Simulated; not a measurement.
# BP: properties at the relaxed cell

Aim: for BP, see whether it has a gap, which orbitals make up the states near it and how charge is shared, locate the band edges and the effective masses and compare with the cell as listed.

Program: an electronic-structure code. Level of theory: DFT PBE, scalar-relativistic, plane waves, PAW. These are calculated values, not measurements.

1 further run of the same task is left out (set aside as unsound or not needed).

### Step 1. The system as given

It takes space group P6_3mc (No. 186, hexagonal). Conventional cell: a = 3.200 Å, b = 3.200 Å, c = 5.306 Å, α = 90.00°, β = 90.00°, γ = 120.00°. B (site symmetry 3m) is surrounded by 4 P at 1.96 to 1.99 Å. P (site symmetry 3m) has 4 B at 1.96 to 1.99 Å as nearest neighbours.

Structure file:

```xyz
4
Lattice="3.1997 0.0000 0.0000 -1.5999 2.7711 0.0000 0.0000 0.0000 5.3056" Properties=species:S:1:pos:R:3 pbc="T T T"
B     1.5999    0.9237    2.6548
B     0.0000    1.8474    0.0020
P     1.5999    0.9237    4.6404
P     0.0000    1.8474    1.9876
```

It goes back to an entry of the Materials Project, which need not be the stable form.

It is the result of an earlier relaxation at this level (volume 11.76 Å³/atom; gap on the mesh: 1.08 eV).

### Step 2. Electronic structure at the relaxed geometry

input.yaml

```yaml
crystal:
  lattice:
    - [3.199743521, 0.0, 0.0]
    - [-1.5998717605, 2.7710591747, 0.0]
    - [0.0, 0.0, 5.3056159549]
  atoms:
    - { symbol: B, position: [0.6666666667, 0.3333333333, 0.5003791149] }
    - { symbol: B, position: [0.3333333333, 0.6666666667, 0.0003791149] }
    - { symbol: P, position: [0.6666666667, 0.3333333333, 0.8746208851] }
    - { symbol: P, position: [0.3333333333, 0.6666666667, 0.3746208851] }
basis:
  ecutwfc: 420
kpoints:
  mp_grid: { grid: [12, 12, 6] }
  band_path:
    path:
      - [[0.0, 0.0, 0.0], [0.5, 0.0, 0.0], [0.33333333, 0.33333333, 0.0], [0.0, 0.0, 0.0], [0.0, 0.0, 0.5], [0.5, 0.0, 0.5], [0.33333333, 0.33333333, 0.5], [0.0, 0.0, 0.5]]
      - [[0.5, 0.0, 0.5], [0.5, 0.0, 0.0]]
      - [[0.33333333, 0.33333333, 0.5], [0.33333333, 0.33333333, 0.0]]
    npoints: 14
hamiltonian:
  xc: pbe
scf:
  occupations: { method: gaussian, width: 0.02 }
  n_extra_bands: 10
output:
  forces: true
  stress: true
  eigenvalues: true
  populations: true
  dos: { projected: true, de: 0.02, nscf_kmesh: { grid: [18, 18, 9] } }
  bader: true
  write_density: true
  write_potential: true
  elf: true
  volumetric_format: npy
```

Started as:

```console
$ dft run input.yaml --threads 1 --pin off --max-ram 2560MiB --backend cpu --events-out ev --progress --plain --runs-dir out
```

The log of the run:

```text
Warning: RAYON_NUM_THREADS=1 ignored (pool sized by the plan → 1); use --threads N
scf.n_extra_bands = 10 over 8 filled bands (N_el = 16.0): the run solves 18 bands
Engine: dft, x86_64-unknown-linux-gnu
Pseudopotentials: kind: paw
Pseudopotential: B, paw, valence charge 3, recommended cutoff 420 eV (normal), B.paw
Pseudopotential: P, paw, valence charge 5, recommended cutoff 420 eV (normal), P.paw
Functional definition: PBE
  parameter kappa = 0.804
  parameter beta = 0.06672455060314922
  exchange = pbe_x(kappa = kappa, mu = beta*pi^2/3)
  correlation = pbe_c(beta = beta)
Crystal: 4 atoms, lattice volume = 47.043 Å³
Basis set: ecut = 420 eV, 917 PW (Γ), exchange–correlation on 48×48×72 points (8 copies of the dense FFT grid, shifted against one another)
Bands: 18, of which v1, the nominal top of the filled ones, is band 8 counted from 1 (7 counted from 0)
Symmetry: 12 space group operations
Space group: P63mc (ITA 186), of the structure as read, at distance tolerance 3.6e-5 Å
k-points: 76 of 864 (time reversal used)
Non-local potential: B, projectors of the file, l = 0: 2, l = 1: 2, l = 2: 1
Non-local potential: P, projectors of the file, l = 0: 2, l = 1: 2, l = 2: 2
PAW form: soft (Blöchl's): semilocal exchange-correlation on the pseudo side does not see the compensation charge
PAW one-centre angular grid: B, 110 points (default); XC on 64 Gauss nodes
PAW one-centre angular grid: P, 110 points (default); XC on 64 Gauss nodes
Initial density: superposition of atomic densities (neutral atoms: chi_scale 0, normalization atom), corrected by the library's trained network
Initial wavefunctions: pseudopotential atomic-orbital guess
Functional: x = pbe(κ = 0.804, μ = 0.2195149727645171), c = pbe(β = 0.06672455060314922)
SCF iter   1: F=—  HF=-1824.850189 eV  |F-HF|=—  |Δ(HF+E_count)|=         —  Δρ=1.65e-3  dr2=8.20e-4  ethr=1.77e-3  ⟨swp⟩=6.3  Hψ=9081  notcnv=0  defer=15
preconditioner: auto → none  [insulator: Δε(μ)=1.071 eV  Ē_g=13.847 eV  σ=0.020 eV  W_gap=1.00  n_scr=8 (ndim 8)  ℏωp=21.7 eV  f_vac=0.000  D(μ)=0.00/eV (n_scr^D=0)  ε∞_Penn≈3.4]
SCF iter   2: F=—  HF=-1824.850424 eV  |F-HF|=—  |Δ(HF+E_count)|=   2.36e-4  Δρ=7.04e-4  dr2=1.16e-4  ethr=5.12e-6  ⟨swp⟩=2.0  Hψ=2884  notcnv=0  defer=266
SCF iter   3: F=—  HF=-1824.850477 eV  |F-HF|=—  |Δ(HF+E_count)|=   5.26e-5  Δρ=2.51e-4  dr2=1.12e-5  ethr=7.24e-7  ⟨swp⟩=2.1  Hψ=1658  notcnv=0  defer=266
SCF iter   4: F=—  HF=-1824.850491 eV  |F-HF|=—  |Δ(HF+E_count)|=   1.45e-5  Δρ=2.86e-5  dr2=1.89e-7  ethr=6.98e-8  ⟨swp⟩=2.4  Hψ=1709  notcnv=0  defer=266
iter 5 did not close the SCF: its close was put off for the readings that it lacked (scf_convergence_deferred on its scf_iter line)
SCF iter   5: F=-1824.850492 eV  HF=-1824.850492 eV  |F-HF|=4.06e-9  |Δ(HF+E_count)|=   2.37e-7  Δρ=4.97e-6  dr2=1.20e-8  ethr=1.18e-9  ⟨swp⟩=2.8  Hψ=1814  notcnv=0  defer=266
SCF iter   6: F=-1824.850492 eV  HF=-1824.850492 eV  |F-HF|=3.70e-10  |Δ(HF+E_count)|=  5.45e-10  Δρ=1.13e-6  dr2=6.65e-10  ethr=7.48e-11  ⟨swp⟩=10.0  Hψ=9147  notcnv=0
SCF 1 converged in 6 iterations: F = -1824.850492 eV  dr2 = 6.65e-10
NSCF: frozen V_eff on 129 k-points
NSCF: frozen V_eff on 185 k-points
SCF converged after 6 iterations
Free energy (F): -1824.850492 eV
Harris-Foulkes:  -1824.850492 eV  (|F-HF|=3.70e-10)
Internal energy: -1824.850492 eV  (E = F + TS)
E sigma→0 (E₀):  -1824.850492 eV
Fermi energy:    10.009271 eV
--- Per-component energies (eV) ---
  E_band       = 43.318531
  E_kinetic    = 242.728402
  E_local      = -138.056076  (includes V_loc(G=0)·N_el)
  E_nonlocal   = 89.936574
  E_hartree    = 34.933683
  E_xc         = -189.492918
  E_vxc        = -200.775226  (∫ρ·V_xc dr)
  E_paw        = -1295.887301  (= ΣΔE_a)
  E_vpaw       = -20.382570  (= ΣTr[D̂ρ^β])
  E_aug_tail   = 0.000001  (compensation charges beyond the density's cutoff)
  E_ewald      = -569.012856
  E_smearing   = -0.000000  (= −TS)
  E_closure    = 0.000000  (closes the sum)
  Σ components = -1824.850492   (vs F -1824.850492, Δ=0.00e0)
--- Forces (eV/Å), atoms counted from 1 ---
  atom   1  B     -0.00000000     0.00000000    -0.00023520
  atom   2  B     -0.00000000    -0.00000000    -0.00023520
  atom   3  P      0.00000000     0.00000000     0.00023305
  atom   4  P      0.00000000    -0.00000000     0.00023305
  max |Σ_I F_I| component: 4.30e-6 eV/Å
--- Stress (GPa, compression-positive) ---
       -0.001762      -0.000000       0.000000
        0.000000      -0.001762      -0.000000
        0.000000      -0.000000      -0.002118
  P = ⅓ Tr σ = -0.0019 GPa (-0.019 kbar)
--- Band table (eV; the first three rows and the last of 76) ---
  k-point 0: bands = ["-6.2390", "-3.0333", "0.1750", "7.3671", "7.3671", "9.0438", "9.4714", "9.4714", "12.2111", "12.2111", "12.6239", "12.6697", "15.2074", "15.2074", "17.0824", "18.7059", "18.7059", "19.8010"]
  k-point 1: bands = ["-6.1169", "-3.5160", "0.8820", "7.4643", "7.4643", "8.0985", "9.2403", "9.2403", "12.4302", "12.4302", "12.6899", "13.0437", "14.9439", "14.9439", "17.3626", "19.0697", "19.0697", "19.9275"]
  k-point 2: bands = ["-5.7541", "-4.3779", "2.4077", "6.2457", "7.7480", "7.7480", "8.7313", "8.7313", "12.8746", "12.9500", "12.9500", "13.2745", "14.3255", "14.3255", "18.2639", "20.0949", "20.0949", "20.3138"]
  k-point 75: bands = ["-1.6409", "-1.6409", "0.8001", "0.8001", "3.0600", "3.0600", "6.6422", "6.6422", "12.6017", "12.6017", "14.3607", "14.3607", "17.5662", "17.5662", "18.9681", "18.9681", "19.3755", "19.3755"]
--- Löwdin populations: 4 sites ---
  site symbol       q [e]
     0      B      3.6877
     1      B      3.6877
     2      P      4.2496
     3      P      4.2496
  spilling = 0.007831 (of n_electrons = 16.000000)
--- Bader charges: 4 sites ---
  site symbol  charge [e]  shift [e]
     0      B      0.4492     0.0019
     1      B      0.4492     0.0019
     2      P     -0.4492     0.0019
     3      P     -0.4492     0.0019
  estimated error of the sums over rays = 7.1e-4 e
```

Wall time 37 s (1 thread of AMD EPYC 9R45 (Zen 5), shared host); peak memory 0.49 GiB.

By site:

```
atom  Löwdin electrons  Bader charge (e)  Bader volume (Å³)
  B1              3.69             +0.45                7.1
  B2              3.69             +0.45                7.1
  P3              4.25             -0.45               16.4
  P4              4.25             -0.45               16.4
```

From bands.tsv, the levels nearest the gap at the path's corners, in eV from the valence-band top:

```
point  band 5  band 6  band 7  band 8  band 9  band 10  band 11  band 12
    Γ   -2.10   -0.43    0.00    0.00    2.74     2.74     3.15     3.20
    M   -6.37   -4.32   -4.18   -2.05    1.20     3.76     4.47     4.71
    K   -7.36   -4.98   -4.98   -4.76    1.08     7.29     7.29     7.70
    Γ   -2.10   -0.43    0.00    0.00    2.74     2.74     3.15     3.20
    A   -1.28   -1.28   -1.28   -1.28    3.65     3.65     4.14     4.14
    L   -3.42   -3.42   -3.31   -3.31    2.17     2.17     2.71     2.71
    H   -6.41   -6.41   -2.83   -2.83    3.13     3.13     4.89     4.89
    A   -1.28   -1.28   -1.28   -1.28    3.65     3.65     4.14     4.14
    L   -3.42   -3.42   -3.31   -3.31    2.17     2.17     2.71     2.71
    M   -6.37   -4.32   -4.18   -2.05    1.20     3.76     4.47     4.71
    H   -6.41   -6.41   -2.83   -2.83    3.13     3.13     4.89     4.89
    K   -7.36   -4.98   -4.98   -4.76    1.08     7.29     7.29     7.70
```

Highest filled and lowest empty level along the path:

```
distance (1/Å)  highest filled (eV)  lowest empty (eV)
          0.00                 0.00               2.74
          0.32                -0.55               2.40
          0.65                -1.45               1.78
          0.97                -1.98               1.27
          1.23                -2.21               1.45
          1.41                -3.19               2.30
          1.60                -4.29               1.39
          1.79                -4.76               1.08
          2.16                -3.40               2.04
          2.54                -1.69               3.22
          2.91                -0.22               2.77
          3.18                -0.05               2.78
          3.35                -0.36               3.09
          3.52                -0.82               3.44
          3.69                -1.28               3.65
          4.01                -1.87               3.32
          4.34                -2.79               2.44
          4.66                -3.35               2.11
          4.92                -3.19               2.37
          5.10                -3.04               2.79
          5.29                -2.90               3.02
          5.48                -2.83               3.13
          5.85                -3.23               3.34
          6.23                -3.16               3.83
          6.60                -1.52               3.74
          6.83                -3.15               2.08
          7.00                -2.79               1.64
          7.17                -2.32               1.34
          7.34                -2.07               1.20
          7.46                -2.94               3.28
          7.63                -3.65               2.57
          7.80                -4.53               1.49
          7.97                -4.76               1.08
```

States per cell in windows of 1 eV, from dos.tsv and pdos.tsv (zero at the valence-band top):

| from | to | total | B 2s | B 2p | P 3s | P 3p |
| --- | --- | --- | --- | --- | --- | --- |
| -8 | -7 | 0.95 | 0.19 | 0.21 | 0.09 | 0.44 |
| -7 | -6 | 1.24 | 0.13 | 0.42 | 0.08 | 0.60 |
| -6 | -5 | 1.40 | 0.11 | 0.53 | 0.07 | 0.68 |
| -5 | -4 | 1.76 | 0.09 | 0.73 | 0.06 | 0.87 |
| -4 | -3 | 2.15 | 0.07 | 0.96 | 0.05 | 1.06 |
| -3 | -2 | 2.03 | 0.03 | 0.96 | 0.02 | 0.99 |
| -2 | -1 | 0.75 | 0.01 | 0.37 | 0.01 | 0.35 |
| -1 | 0 | 0.20 | 0.00 | 0.11 | 0.00 | 0.09 |
| 0 | 1 | 0.00 | 0.00 | 0.00 | 0.00 | 0.00 |
| 1 | 2 | 0.39 | 0.07 | 0.11 | 0.05 | 0.09 |
| 2 | 3 | 1.60 | 0.24 | 0.48 | 0.19 | 0.41 |
| 3 | 4 | 2.35 | 0.24 | 0.77 | 0.22 | 0.65 |
| 4 | 5 | 2.03 | 0.18 | 0.62 | 0.16 | 0.63 |
| 5 | 6 | 1.96 | 0.18 | 0.57 | 0.14 | 0.60 |
| 6 | 7 | 1.87 | 0.17 | 0.54 | 0.13 | 0.56 |

Below -8 eV lie 6 or so more states.

Density in a lattice plane of the grid's cell (edges 3.20 and 5.31 Å, at 0.333 of the third edge), which holds B and P.

Values in e/Å³, 12 rows by 8 columns:
```
0.52 0.34 0.37 0.63 0.73 0.21 0.36 0.78
0.37 0.21 0.24 0.47 0.60 0.23 0.33 0.64
0.21 0.10 0.12 0.28 0.61 0.86 0.81 0.49
0.15 0.08 0.09 0.20 0.48 0.79 0.71 0.37
0.23 0.15 0.16 0.28 0.55 0.75 0.71 0.44
0.42 0.32 0.34 0.48 0.71 0.40 0.57 0.64
0.52 0.45 0.47 0.55 0.67 0.63 0.66 0.62
0.37 0.38 0.38 0.37 0.34 0.32 0.32 0.34
0.21 0.25 0.25 0.19 0.14 0.11 0.12 0.15
0.15 0.19 0.19 0.14 0.11 0.09 0.09 0.11
0.23 0.23 0.23 0.23 0.24 0.25 0.25 0.24
0.42 0.33 0.35 0.47 0.62 0.58 0.61 0.58
```
Columns run along the first of these edges and rows up along the second, over one cell in 8 and 12 even steps from the bottom left corner. Atoms in the plane (fractional): B at (0.67, 0.50), P at (0.67, 0.87).

ELF in the same plane.

Ten even steps from '0' (0.01) to '9' (0.94):
```
87567897311589
86557885100278
75446774000157
53224665333466
31112468899876
20001368999985
21001368999875
32112456666665
54345664201356
76567775100267
87678886301478
87667887533688
76566776544567
55555554333345
34544321111112
24443210000001
23433211000011
33333333323333
54445666555666
76556888645788
```
Columns run along the first of these edges and rows up along the second, over one cell in 14 and 20 even steps from the bottom left corner. Atoms in the plane (fractional): B at (0.67, 0.50), P at (0.67, 0.87).

Both are smooth fields of the valence electrons: close to the nuclei they are not physical.

Outside the cores ELF peaks at 0.96 on the B–P line, 1.0 Å from B; 0.95 on the P–B line, 1.0 Å from P.

[end of part 1 of 2]
